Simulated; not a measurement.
# Ga2S3: lattice vibrations and screening, part 3 of 3

The task, for Ga2S3: relax to small forces and stress, get the zone-centre modes and read the electric field gradients at the nuclei.

DFT PBE, scalar-relativistic, plane waves, PAW.

### Step 4. Electric field gradients at the nuclei

File input.yaml:

```yaml
crystal:
  lattice:
    - [5.7186628788, -3.2746823332, 0.0286934866]
    - [5.7186628788, 3.2746823332, 0.0286934866]
    - [-3.7109601966, 0.0, 6.0836481604]
  atoms:
    - { symbol: Ga, position: [0.6389762611, 0.4435203178, 0.1267031611] }
    - { symbol: Ga, position: [0.4435203178, 0.6389762611, 0.6267031611] }
    - { symbol: Ga, position: [0.2654728803, 0.1359084777, 0.1164917489] }
    - { symbol: Ga, position: [0.1359084777, 0.2654728803, 0.6164917489] }
    - { symbol: S, position: [0.9083012344, 0.0917886986, 0.9794568161] }
    - { symbol: S, position: [0.0917886986, 0.9083012344, 0.4794568161] }
    - { symbol: S, position: [0.4237970956, 0.2518838076, 0.4999305347] }
    - { symbol: S, position: [0.2518838076, 0.4237970956, 0.9999305347] }
    - { symbol: S, position: [0.5805692768, 0.7583619499, 0.0102277392] }
    - { symbol: S, position: [0.7583619499, 0.5805692768, 0.5102277392] }
basis:
  ecutwfc: 420
kpoints:
  mp_grid: { grid: [6, 6, 6] }
hamiltonian:
  xc: pbe
scf:
  occupations: { method: fixed }
output:
  forces: true
  stress: true
  eigenvalues: true
  efg: {}
  polarization: {}
checkpoint:
  read: start.run
  write: ck
  compress: false
  write_wavefunctions: false
  write_every: 100000
```

On the command line:

```sh
$ dft run input.yaml --threads 8 --pin off --max-ram 22528MiB --backend cpu --events-out ev --progress --plain --runs-dir out
```

Log:

```text
Warning: RAYON_NUM_THREADS=8 ignored (pool sized by the plan → 8); use --threads N
Engine: dft, x86_64-unknown-linux-gnu
Pseudopotentials: kind: paw
Pseudopotential: Ga, paw, valence charge 13, recommended cutoff 420 eV (normal), Ga.paw
Pseudopotential: S, paw, valence charge 6, recommended cutoff 420 eV (normal), S.paw
Functional definition: PBE
  parameter kappa = 0.804
  parameter beta = 0.06672455060314922
  exchange = pbe_x(kappa = kappa, mu = beta*pi^2/3)
  correlation = pbe_c(beta = beta)
Crystal: 10 atoms, lattice volume = 228.552 Å³
Basis set: ecut = 420 eV, 4439 PW (Γ), exchange–correlation on 90×90×96 points (8 copies of the dense FFT grid, shifted against one another)
Bands: 54, of which v1, the nominal top of the filled ones, is band 44 counted from 1 (43 counted from 0)
Symmetry: 2 space group operations
Space group: Cc (ITA 9), of the structure as read, at distance tolerance 6.1e-5 Å
k-points: 68 of 216 (time reversal used)
Non-local potential: Ga, projectors of the file, l = 0: 2, l = 1: 2, l = 2: 3, l = 3: 1
Non-local potential: S, projectors of the file, l = 0: 2, l = 1: 2, l = 2: 2
PAW form: soft (Blöchl's): semilocal exchange-correlation on the pseudo side does not see the compensation charge
PAW one-centre angular grid: Ga, 590 points (default); XC on 64 Gauss nodes
PAW one-centre angular grid: S, 110 points (default); XC on 64 Gauss nodes
Initial density: read from a saved state, or passed on in memory by an earlier SCF of this step, an earlier step, the calling program or the single point that the run made first
Initial wavefunctions: pseudopotential atomic-orbital guess
Functional: x = pbe(κ = 0.804, μ = 0.2195149727645171), c = pbe(β = 0.06672455060314922)
iter 1 solved again at ethr=2.40e-7 eV; its pass at ethr=3.10e-3 eV (dr2=2.11e-4 eV) is discarded
SCF iter   1: F=—  HF=-20551.149562 eV  |F-HF|=—  |Δ(HF+E_count)|=         —  Δρ=1.21e-6  dr2=3.53e-9  ethr=2.40e-7  ⟨swp⟩=3.0  Hψ=19903  notcnv=0  defer=543
eigensolver tolerance schedule: the retry pair's looser diagonalisation over-reported the residual by 59768.43 of it (diagonalisation noise at an unbounded share of the residual, at the tolerance the schedule requests for it); recorded, not acted on — ethr = c·dr2/N_el stays at c = 1.0e-1
preconditioner: auto → Resta (q_TF=auto, 2.327 Å⁻¹)  ε∞=3.8  [insulator: Δε(μ)=1.678 eV  Ē_g=13.721 eV  n_scr=58 (ndim 8)  ℏωp=23.0 eV  f_vac=0.039  ε∞_Penn≈3.8]
SCF iter   2: F=—  HF=-20551.149547 eV  |F-HF|=—  |Δ(HF+E_count)|=   1.51e-5  Δρ=7.93e-7  dr2=1.89e-9  ethr=4.01e-12  ⟨swp⟩=12.2  Hψ=20951  notcnv=0
SCF iter   3: F=-20551.149547 eV  HF=-20551.149547 eV  |F-HF|=4.62e-10  |Δ(HF+E_count)|=  5.13e-10  Δρ=4.39e-7  dr2=5.49e-10  ethr=2.14e-12  ⟨swp⟩=1.0  Hψ=10222  notcnv=0
SCF 1 converged in 3 iterations: F = -20551.149547 eV  dr2 = 5.49e-10
NSCF: frozen V_eff on 70 k-points
SCF converged after 3 iterations
Free energy (F): -20551.149547 eV
Harris-Foulkes:  -20551.149547 eV  (|F-HF|=4.62e-10)
Internal energy: -20551.149547 eV  (E = F + TS)
E sigma→0 (E₀):  -20551.149547 eV
Fermi energy:    4.905506 eV
--- Per-component energies (eV) ---
  E_band       = -410.999758
  E_kinetic    = 1097.424821
  E_local      = -10364.544591  (includes V_loc(G=0)·N_el)
  E_nonlocal   = 1879.438118
  E_hartree    = 4709.901534
  E_xc         = -853.747601
  E_vxc        = -749.831066  (∫ρ·V_xc dr)
  E_paw        = -11568.160991  (= ΣΔE_a)
  E_vpaw       = -1693.288499  (= ΣTr[D̂ρ^β])
  E_aug_tail   = -0.000444  (compensation charges beyond the density's cutoff)
  E_ewald      = -5451.460393
  E_smearing   = -0.000000  (= −TS)
  E_closure    = -0.000000  (closes the sum)
  Σ components = -20551.149547   (vs F -20551.149547, Δ=0.00e0)
--- Forces (eV/Å), atoms counted from 1 ---
  atom   1  Ga    -0.00030374     0.00010900     0.00044190
  atom   2  Ga    -0.00030374    -0.00010900     0.00044190
  atom   3  Ga    -0.00044539     0.00033509    -0.00015240
  atom   4  Ga    -0.00044539    -0.00033509    -0.00015240
  atom   5  S      0.00075938    -0.00051944    -0.00012400
  atom   6  S      0.00075938     0.00051944    -0.00012400
  atom   7  S      0.00032268     0.00005810    -0.00022202
  atom   8  S      0.00032268    -0.00005810    -0.00022202
  atom   9  S     -0.00033121    -0.00041751     0.00005859
  atom  10  S     -0.00033121     0.00041751     0.00005859
  max |Σ_I F_I| component: 4.15e-6 eV/Å
--- Stress (GPa, compression-positive) ---
       -0.002755      -0.000000      -0.001237
       -0.000000       0.002064      -0.000000
       -0.001237      -0.000000      -0.001947
  P = ⅓ Tr σ = -0.0009 GPa (-0.009 kbar)
--- PAW observables at the nuclei: V_zz in 10²¹ V/m², potentials from the cell's mean, atoms counted from 1 ---
  atom   1  Ga V_zz =    -5.424555   η = 0.4126   by run symmetry: allowed
            electrostatic potential = -4127.594814 V   contact ρ = none
  atom   2  Ga V_zz =    -5.424555   η = 0.4126   by run symmetry: allowed
            electrostatic potential = -4127.594814 V   contact ρ = none
  atom   3  Ga V_zz =    -5.681715   η = 0.1440   by run symmetry: allowed
            electrostatic potential = -4127.609172 V   contact ρ = none
  atom   4  Ga V_zz =    -5.681715   η = 0.1440   by run symmetry: allowed
            electrostatic potential = -4127.609172 V   contact ρ = none
  atom   5  S  V_zz =   -15.410292   η = 0.5542   by run symmetry: allowed
            electrostatic potential = -1632.085234 V   contact ρ = none
  atom   6  S  V_zz =   -15.410292   η = 0.5542   by run symmetry: allowed
            electrostatic potential = -1632.085234 V   contact ρ = none
  atom   7  S  V_zz =   -10.470819   η = 0.1346   by run symmetry: allowed
            electrostatic potential = -1631.160061 V   contact ρ = none
  atom   8  S  V_zz =   -10.470819   η = 0.1346   by run symmetry: allowed
            electrostatic potential = -1631.160061 V   contact ρ = none
  atom   9  S  V_zz =   -10.757897   η = 0.0563   by run symmetry: allowed
            electrostatic potential = -1631.180589 V   contact ρ = none
  atom  10  S  V_zz =   -10.757897   η = 0.0563   by run symmetry: allowed
            electrostatic potential = -1631.180589 V   contact ρ = none
--- Band table (eV; the first three rows and the last of 68) ---
  k-point 0: bands = ["-9.9835", "-9.9589", "-9.9561", "-9.9310", "-9.8820", "-9.7484", "-9.7435", "-9.7371", "-9.7234", "-9.7226", "-9.7040", "-9.6900", "-9.6653", "-9.6558", "-9.6471", "-9.6470", "-9.6429", "-9.6394", "-9.6359", "-9.6305", "-8.8731", "-7.2749", "-7.1170", "-7.1136", "-6.5141", "-6.4218", "-2.0255", "-1.9206", "-1.6649", "0.7184", "0.8985", "0.9335", "1.4749", "1.6753", "1.6826", "2.3037", "2.5132", "2.9437", "3.3659", "3.6287", "3.8750", "4.1981", "4.3938", "4.9055", "6.5840", "7.2273", "7.8456", "8.2104", "9.3134", "9.7541", "10.0847", "10.3791", "10.4768", "10.6561"]
  k-point 1: bands = ["-9.9792", "-9.9603", "-9.9562", "-9.9323", "-9.8784", "-9.7617", "-9.7477", "-9.7365", "-9.7254", "-9.7239", "-9.7024", "-9.6906", "-9.6655", "-9.6573", "-9.6469", "-9.6467", "-9.6415", "-9.6396", "-9.6363", "-9.6298", "-8.7850", "-7.4301", "-7.1195", "-7.1171", "-6.4910", "-6.4240", "-1.9695", "-1.8806", "-1.4136", "0.5949", "0.9406", "1.1582", "1.1659", "1.6962", "1.9012", "1.9527", "2.3871", "2.9139", "3.3618", "3.6174", "3.8819", "4.0504", "4.3579", "4.7211", "7.0111", "7.2707", "8.0299", "8.3019", "8.8360", "10.0399", "10.2772", "10.3040", "10.5773", "10.9058"]
  k-point 2: bands = ["-9.9705", "-9.9633", "-9.9539", "-9.9367", "-9.8659", "-9.8018", "-9.7454", "-9.7366", "-9.7288", "-9.7259", "-9.6988", "-9.6924", "-9.6650", "-9.6604", "-9.6455", "-9.6454", "-9.6409", "-9.6406", "-9.6347", "-9.6294", "-8.5430", "-7.7874", "-7.1247", "-7.1238", "-6.4586", "-6.4298", "-1.8412", "-1.7884", "-0.7704", "0.5231", "0.7068", "0.8387", "1.4321", "1.6602", "1.6787", "2.0322", "2.4135", "2.4677", "3.2224", "3.6059", "3.7873", "3.8684", "4.2942", "4.5140", "7.4803", "7.6110", "8.4997", "8.5159", "8.7290", "9.5740", "10.0661", "10.5952", "10.5982", "10.8777"]
  k-point 67: bands = ["-9.9727", "-9.9727", "-9.9291", "-9.9291", "-9.8635", "-9.8635", "-9.7302", "-9.7302", "-9.7198", "-9.7198", "-9.7007", "-9.7007", "-9.6649", "-9.6649", "-9.6505", "-9.6505", "-9.6375", "-9.6375", "-9.6302", "-9.6302", "-8.0718", "-8.0718", "-7.2194", "-7.2194", "-6.5280", "-6.5280", "-1.7480", "-1.7480", "-0.3809", "-0.3809", "0.8984", "0.8984", "1.8475", "1.8475", "2.1815", "2.1815", "2.7509", "2.7509", "3.2310", "3.2310", "3.5545", "3.5545", "4.3940", "4.3940", "7.4178", "7.4178", "8.1070", "8.1070", "9.0137", "9.0137", "9.7119", "9.7119", "10.1372", "10.1372"]
--- Formal polarisation (Berry phase): one branch of a lattice of values; only differences between neighbouring runs are physical ---
  axis  mesh            electronic          ionic      p = total  spread (rad)  least overlap  resolved gap  δp at fixed H ≤   (phases in cycles; p mod 1; gap in eV; gap and δp judge the states as solved, not the mesh's step, its correction or the SCF's stop)
  b1    6×6×6          -0.99983544    37.37862556    36.37879012      0.031821         0.9199        1.6785           1.1e-5
  b2    6×6×6          -0.99983544    37.37862556    36.37879012      0.031821         0.9199        1.6785           1.1e-5
  b3    6×6×6          -0.77866615    40.19844874    39.41978259      0.027094         0.9161        1.6785           1.1e-5
  quantum along a1:   0.02883350 e/Å² =    46.196357 µC/cm²
  quantum along a2:   0.02883350 e/Å² =    46.196357 µC/cm²
  quantum along a3:   0.03117956 e/Å² =    49.955160 µC/cm²
  P = (  1.18043544,   0.00000000,   1.05841910) e/Å² = ( 1891.266083,     0.000000,  1695.774358) µC/cm²  (mod the quanta)
```

Wall time 31 s (8 threads of AMD EPYC 7R43 (Zen 3), shared host); peak memory 1.5 GiB.

Field gradients at the distinct sites:

| atom | V_zz (10²¹ V/m²) | η |
| --- | --- | --- |
| Ga1 | -5.42 | 0.41 |
| Ga3 | -5.68 | 0.14 |
| S5 | -15.41 | 0.55 |
| S7 | -10.47 | 0.13 |
| S9 | -10.76 | 0.06 |

The formal polarisation in the log is one branch of a lattice of values; only its changes along a path mean something physical.

### Step 5. Outcome

This closing draws on all 3 parts.

```
                                 quantity                                                value
optical modes at Γ (without the LO field)                                       70 to 383 cm⁻¹
                     ε∞, principal values                                     5.71, 5.92, 6.11
                    ε0 with the ions free                                       8.4, 9.4, 12.9
                        mean Born charges                Ga +2.67 to +2.68, S -1.89 to -1.61 e
                   LO modes for q along z  71, 90, 110, 139, 212, 262, 319, 344, 375, 384 cm⁻¹
                    largest V_zz, in size                                15.41 ×10²¹ V/m² at S
```

**Reading.** All optical modes at Γ are real, so no distortion that keeps the cell lowers the energy to second order; that says nothing of other wave vectors. The ions give 42 % of the static dielectric constant. Measured lines, each beside the nearest calculated frequency (matched by position alone): 235 measured, 248 calculated cm⁻¹; the first is 235 cm⁻¹ (powder; “Heat Capacity of Indium or Gallium Sesqui-Chalcogenides”, 2024, pmc:10817357). The largest field gradient is at S5 (-15.41 ×10²¹ V/m²); where the nucleus has a quadrupole moment, the product sets the coupling seen in NMR or NQR. η reaches 0.55, at a site without such an axis as would force it to zero.
